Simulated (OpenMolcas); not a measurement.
# Ir⁵⁺ among point charges: CASSCF and CASPT2 levels and susceptibility, part 2 of 2

Aim: the splitting of the states of Ir⁵⁺ in the field of 2 point charges, its lowest levels with spin-orbit coupling and its magnetic susceptibility.

OpenMolcas 26.06; ANO-RCC-VDZP, DKH2, active space 4 electrons in 5 orbitals (5d), orbitals: per spin and parity. Surroundings: 2 point charges of -2 e arranged as a linear pair (D∞h), 2.19 Å from the ion. Earlier steps stand in the parts before.

### Step 7. CASPT2: IPEA 0.25, imaginary shift 0.1 (closed shells correlated: 5s 5p)

a.inp

```
>>> COPY JOB001 $Project.JobIph
&CASPT2
Multistate=5 1 2 3 4 5
NoMult
Frozen=14 16
IPEA=0.25
Imaginary=0.1
MaxIter=60
WThr=0.0 0.3 0.05
PrWF=0.5
NoMix
>>> COPY JOB002 $Project.JobIph
&CASPT2
Multistate=45 1 2 3 4 5 6 7 8 9 10 11 12 13 14 15 16 17 18 19 20 21 22
23 24 25 26 27 28 29 30 31 32 33 34 35 36 37 38 39 40 41 42 43 44 45
NoMult
Frozen=14 16
IPEA=0.25
Imaginary=0.1
MaxIter=60
WThr=0.0 0.3 0.05
PrWF=0.5
NoMix
>>> COPY JOB003 $Project.JobIph
&CASPT2
Multistate=50 1 2 3 4 5 6 7 8 9 10 11 12 13 14 15 16 17 18 19 20 21 22
23 24 25 26 27 28 29 30 31 32 33 34 35 36 37 38 39 40 41 42 43 44 45 46
47 48 49 50
NoMult
Frozen=14 16
IPEA=0.25
Imaginary=0.1
MaxIter=60
WThr=0.0 0.3 0.05
PrWF=0.5
NoMix
```

Launch:

```sh
> OMP_NUM_THREADS=1 MOLCAS_MEM=1689 MOLCAS_PROJECT=a pymolcas a.inp > a.log
```

Standard output:

```text
Orbital specifications:
      -----------------------

      Symmetry species                           1   2
                                                ag  au
      Frozen orbitals                           14  16
      Inactive orbitals                          1   3
      Active orbitals                            5   0
      Secondary orbitals                         7  13
      Deleted orbitals                           0   0
      Number of basis functions                 27  32
Type of calculation                        SS-CASPT2
      Fock operator                              state-specific
      IPEA shift                                 0.25
      Real shift                                 0.00
      Imaginary shift                            0.10
      The input orbitals will be transformed to quasi-canonical
Reference energy:      -17810.0469991459
      E2 (Non-variational):      -0.1531879980
      Shift correction:          -0.0000611040
      E2 (Variational):          -0.1532491021
      Total energy:          -17810.2002482479
      Residual norm:              0.0000007535
      Reference weight:           0.97115
      Contributions to the CASPT2 correlation energy
      Active & Virtual Only:         -0.0213048983
      One Inactive Excited:          -0.0772630140
      Two Inactive Excited:          -0.0546200857
Reference energy:      -17810.0230646546
      E2 (Non-variational):      -0.1536267895
      Shift correction:          -0.0000621493
      E2 (Variational):          -0.1536889389
      Total energy:          -17810.1767535934
      Residual norm:              0.0000000293
      Reference weight:           0.97099
      Contributions to the CASPT2 correlation energy
      Active & Virtual Only:         -0.0212804411
      One Inactive Excited:          -0.0775214046
      Two Inactive Excited:          -0.0548249438
::    CASPT2 Root  1     Total energy: -17810.20024825
::    CASPT2 Root  2     Total energy: -17810.17675359
::    CASPT2 Root  3     Total energy: -17810.17675359
::    CASPT2 Root  4     Total energy: -17810.12964173
::    CASPT2 Root  5     Total energy: -17810.12961853
Orbital specifications:
      -----------------------

      Symmetry species                           1   2
                                                ag  au
      Frozen orbitals                           14  16
      Inactive orbitals                          1   3
      Active orbitals                            5   0
      Secondary orbitals                         7  13
      Deleted orbitals                           0   0
      Number of basis functions                 27  32
Type of calculation                        SS-CASPT2
      Fock operator                              state-specific
      IPEA shift                                 0.25
      Real shift                                 0.00
      Imaginary shift                            0.10
      The input orbitals will be transformed to quasi-canonical
Reference energy:      -17809.9577584902
      E2 (Non-variational):      -0.1587922241
      Shift correction:          -0.0000684782
      E2 (Variational):          -0.1588607022
      Total energy:          -17810.1166191924
      Residual norm:              0.0000003911
      Reference weight:           0.96945
      Contributions to the CASPT2 correlation energy
      Active & Virtual Only:         -0.0231376355
      One Inactive Excited:          -0.0819430817
      Two Inactive Excited:          -0.0537115069
Reference energy:      -17809.9577584902
      E2 (Non-variational):      -0.1587913628
      Shift correction:          -0.0000684757
      E2 (Variational):          -0.1588598385
      Total energy:          -17810.1166183287
      Residual norm:              0.0000003910
      Reference weight:           0.96945
      Contributions to the CASPT2 correlation energy
      Active & Virtual Only:         -0.0231368474
      One Inactive Excited:          -0.0819430009
      Two Inactive Excited:          -0.0537115146
::    CASPT2 Root  1     Total energy: -17810.11661919
::    CASPT2 Root  2     Total energy: -17810.11661833
::    CASPT2 Root  3     Total energy: -17810.10943733
::    CASPT2 Root  4     Total energy: -17810.10943479
::    CASPT2 Root  5     Total energy: -17810.11053171
::    CASPT2 Root  6     Total energy: -17810.11053172
::    CASPT2 Root  7     Total energy: -17810.10370264
::    CASPT2 Root  8     Total energy: -17810.10370240
::    CASPT2 Root  9     Total energy: -17810.10179242
::    CASPT2 Root 10     Total energy: -17810.09854056
::    CASPT2 Root 11     Total energy: -17810.09854867
::    CASPT2 Root 12     Total energy: -17810.09060598
::    CASPT2 Root 13     Total energy: -17810.09060609
::    CASPT2 Root 14     Total energy: -17810.08875115
::    CASPT2 Root 15     Total energy: -17810.08577276
::    CASPT2 Root 16     Total energy: -17810.08577277
::    CASPT2 Root 17     Total energy: -17810.07428691
::    CASPT2 Root 18     Total energy: -17810.07434095
::    CASPT2 Root 19     Total energy: -17810.07434127
::    CASPT2 Root 20     Total energy: -17810.07276067
::    CASPT2 Root 21     Total energy: -17810.07276067
::    CASPT2 Root 22     Total energy: -17810.05527199
::    CASPT2 Root 23     Total energy: -17810.05527200
::    CASPT2 Root 24     Total energy: -17810.05410858
::    CASPT2 Root 25     Total energy: -17810.04131890
::    CASPT2 Root 26     Total energy: -17810.04132885
::    CASPT2 Root 27     Total energy: -17810.03856689
::    CASPT2 Root 28     Total energy: -17810.03854002
::    CASPT2 Root 29     Total energy: -17810.03479091
::    CASPT2 Root 30     Total energy: -17810.03481206
Orbital specifications:
      -----------------------

      Symmetry species                           1   2
                                                ag  au
      Frozen orbitals                           14  16
      Inactive orbitals                          1   3
      Active orbitals                            5   0
      Secondary orbitals                         7  13
      Deleted orbitals                           0   0
      Number of basis functions                 27  32
Type of calculation                        SS-CASPT2
      Fock operator                              state-specific
      IPEA shift                                 0.25
      Real shift                                 0.00
      Imaginary shift                            0.10
      The input orbitals will be transformed to quasi-canonical
Reference energy:      -17809.9147010521
      E2 (Non-variational):      -0.1582023705
      Shift correction:          -0.0000667642
      E2 (Variational):          -0.1582691347
      Total energy:          -17810.0729701867
      Residual norm:              0.0000002571
      Reference weight:           0.96953
      Contributions to the CASPT2 correlation energy
      Active & Virtual Only:         -0.0203181891
      One Inactive Excited:          -0.0882065775
      Two Inactive Excited:          -0.0496776039
Reference energy:      -17809.9147010520
      E2 (Non-variational):      -0.1582023705
      Shift correction:          -0.0000667642
      E2 (Variational):          -0.1582691347
      Total energy:          -17810.0729701867
      Residual norm:              0.0000002571
      Reference weight:           0.96953
      Contributions to the CASPT2 correlation energy
      Active & Virtual Only:         -0.0203181891
      One Inactive Excited:          -0.0882065775
      Two Inactive Excited:          -0.0496776039
::    CASPT2 Root  1     Total energy: -17810.07297019
::    CASPT2 Root  2     Total energy: -17810.07297019
::    CASPT2 Root  3     Total energy: -17810.07253952
::    CASPT2 Root  4     Total energy: -17810.06700541
::    CASPT2 Root  5     Total energy: -17810.06700541
::    CASPT2 Root  6     Total energy: -17810.06348081
::    CASPT2 Root  7     Total energy: -17810.06345617
::    CASPT2 Root  8     Total energy: -17810.05616244
::    CASPT2 Root  9     Total energy: -17810.05616093
::    CASPT2 Root 10     Total energy: -17810.04981121
::    CASPT2 Root 11     Total energy: -17810.04981120
::    CASPT2 Root 12     Total energy: -17810.05218393
::    CASPT2 Root 13     Total energy: -17810.04086439
::    CASPT2 Root 14     Total energy: -17810.04086449
::    CASPT2 Root 15     Total energy: -17810.03823608
::    CASPT2 Root 16     Total energy: -17810.03822772
::    CASPT2 Root 17     Total energy: -17810.04163113
::    CASPT2 Root 18     Total energy: -17810.04162813
::    CASPT2 Root 19     Total energy: -17810.03686092
::    CASPT2 Root 20     Total energy: -17810.03685788
::    CASPT2 Root 21     Total energy: -17810.02627965
::    CASPT2 Root 22     Total energy: -17810.02627965
::    CASPT2 Root 23     Total energy: -17810.01854093
::    CASPT2 Root 24     Total energy: -17810.01643478
::    CASPT2 Root 25     Total energy: -17810.01644790
::    CASPT2 Root 26     Total energy: -17810.01294272
::    CASPT2 Root 27     Total energy: -17810.01294694
::    CASPT2 Root 28     Total energy: -17810.00192767
::    CASPT2 Root 29     Total energy: -17810.00192768
::    CASPT2 Root 30     Total energy: -17809.97855782
```

This run: 8.3 s of run time, 1 thread, shared host.

SS-CASPT2: lowest energy less the reference's lowest, -0.1532 hartree; reference weights 0.961 to 0.971.

States without spin-orbit coupling:

```tsv
state	degeneracy	E (cm-1)	free-ion L (%)
5Sigma	1	0	D (100)
5Pi	2	5156	D (100)
5Delta	2	15499	D (100)
3Phi	2	18355	H (54)
3Pi	2	19691	G (30)
3Gamma	2	19931	H (71)
3Delta	2	21189	H (47)
3Sigma	1	21609	P (49)
3Delta	2	22321	F (62)
3H	2	24064	H (100)
3Sigma	1	24471	G (73)
3Pi	2	25124	H (49)
3Phi	2	27633	F (88)
3Sigma	1	27645	H (93)
1I	2	27934	I (100)
3Pi	2	27980	P (62)
1Sigma	1	28029	G (68)
1Pi	2	29243	G (69)
1Phi	2	30020	F (55)
1Delta	2	31623	G (71)
3Pi	2	31819	F (44)
3Sigma	1	32074	P (50)
1Sigma	1	32496	S (53)
1H	2	33017	I (100)
```

With spin-orbit coupling:

```
E (cm-1)  Degeneracy  2S+1                g
       0           1     5                 
    3830           2     5   0.00 0.00 3.85
    7280           2     5   0.00 0.00 7.38
   10370           1     5                 
   12130           2     5   0.00 0.00 4.33
   12980           1     5                 
   13070           2     5   0.00 0.00 8.67
   13820           2     5   0.00 0.00 5.75
   14100           2     5   0.00 0.00 3.22
   18260           1     5                 
   18930           1     5                 
   20570           2     3   0.00 0.00 8.81
   20740           2     3   0.00 0.00 7.09
   21550           2     3   0.00 0.00 5.14
   22100           2     5   0.00 0.00 0.54
   23680           2     5   0.00 0.00 3.92
   24350           1     5                 
   24990           2     3   0.00 0.00 2.49
   25030           2     5   0.00 0.00 7.06
   26340           2     3  0.00 0.00 10.20
   27020           2     3   0.00 0.00 3.77
   28100           2     3   0.00 0.00 2.09
   28700           1     3                 
   28860           2     3  0.00 0.00 11.50
```

Powder χT (cm³ K/mol): 0.00 at 2 K, 0.00 at 5 K, 0.00 at 10 K, 0.01 at 20 K, 0.01 at 50 K, 0.03 at 100 K, 0.04 at 150 K, 0.05 at 200 K, 0.07 at 250 K, 0.08 at 300 K.

### Step 8. The methods side by side

A. CASSCF
B. SS-CASPT2, IPEA 0.25, imaginary shift 0.1 (closed shells correlated: 5s 5p)

```tsv
method	ground state	first state of that spin (cm-1)	first gap with spin-orbit (cm-1)	χT at 300 K
A	5Sigma	5Pi 5253	3400.2	0.10
B	5Sigma	5Pi 5156	3834.8	0.08
```

### Step 9. Outcome

The summary covers parts 1 to 2.

| quantity | value |
| --- | --- |
| method | SS-CASPT2, IPEA 0.25, imaginary shift 0.1 (closed shells correlated: 5s 5p) |
| spin-free ground state | 5Sigma, 1-fold in its orbital part |
| first state of the same spin within the active space | 5Pi at 5160 cm⁻¹ |
| lowest level | 1-fold |
| next level | 3834.8 cm⁻¹ |
| χT at 300 K | 0.08 cm³ K/mol |
| effective moment at 300 K | 0.80 μB |

Cost by method:

```tsv
method	time of its own steps	time with the reference
A. CASSCF	27 s	27 s
B. SS-CASPT2, IPEA 0.25, imaginary shift 0.1, +5s 5p	8.3 s	36 s
```

Times are of one thread on a shared host.

In words: The spin-free ground state (5Sigma) comes to 100 % from free-ion D terms and keeps the highest spin of the shell. χT at 300 K is 0.08, against 3.01 cm³ K/mol for the spin alone, so spin-orbit coupling lowers it. An active space of the d shell alone favours high spin; real ions in strong fields can be low spin. CASPT2 does not keep the components of a term degenerate, and the means are used. The field of point charges can differ much from that of real complexes. With metal d orbitals alone active, the gaps between spin states are rough; where two lie within a few thousand cm-1, their order is open. Point charges carry no covalency, so the field is a model and not that of real ligands.

Timing: of two timed runs behind this, the shorter needed 8.3 s of wall time and the longer 27 s, on one thread (processor not recorded).
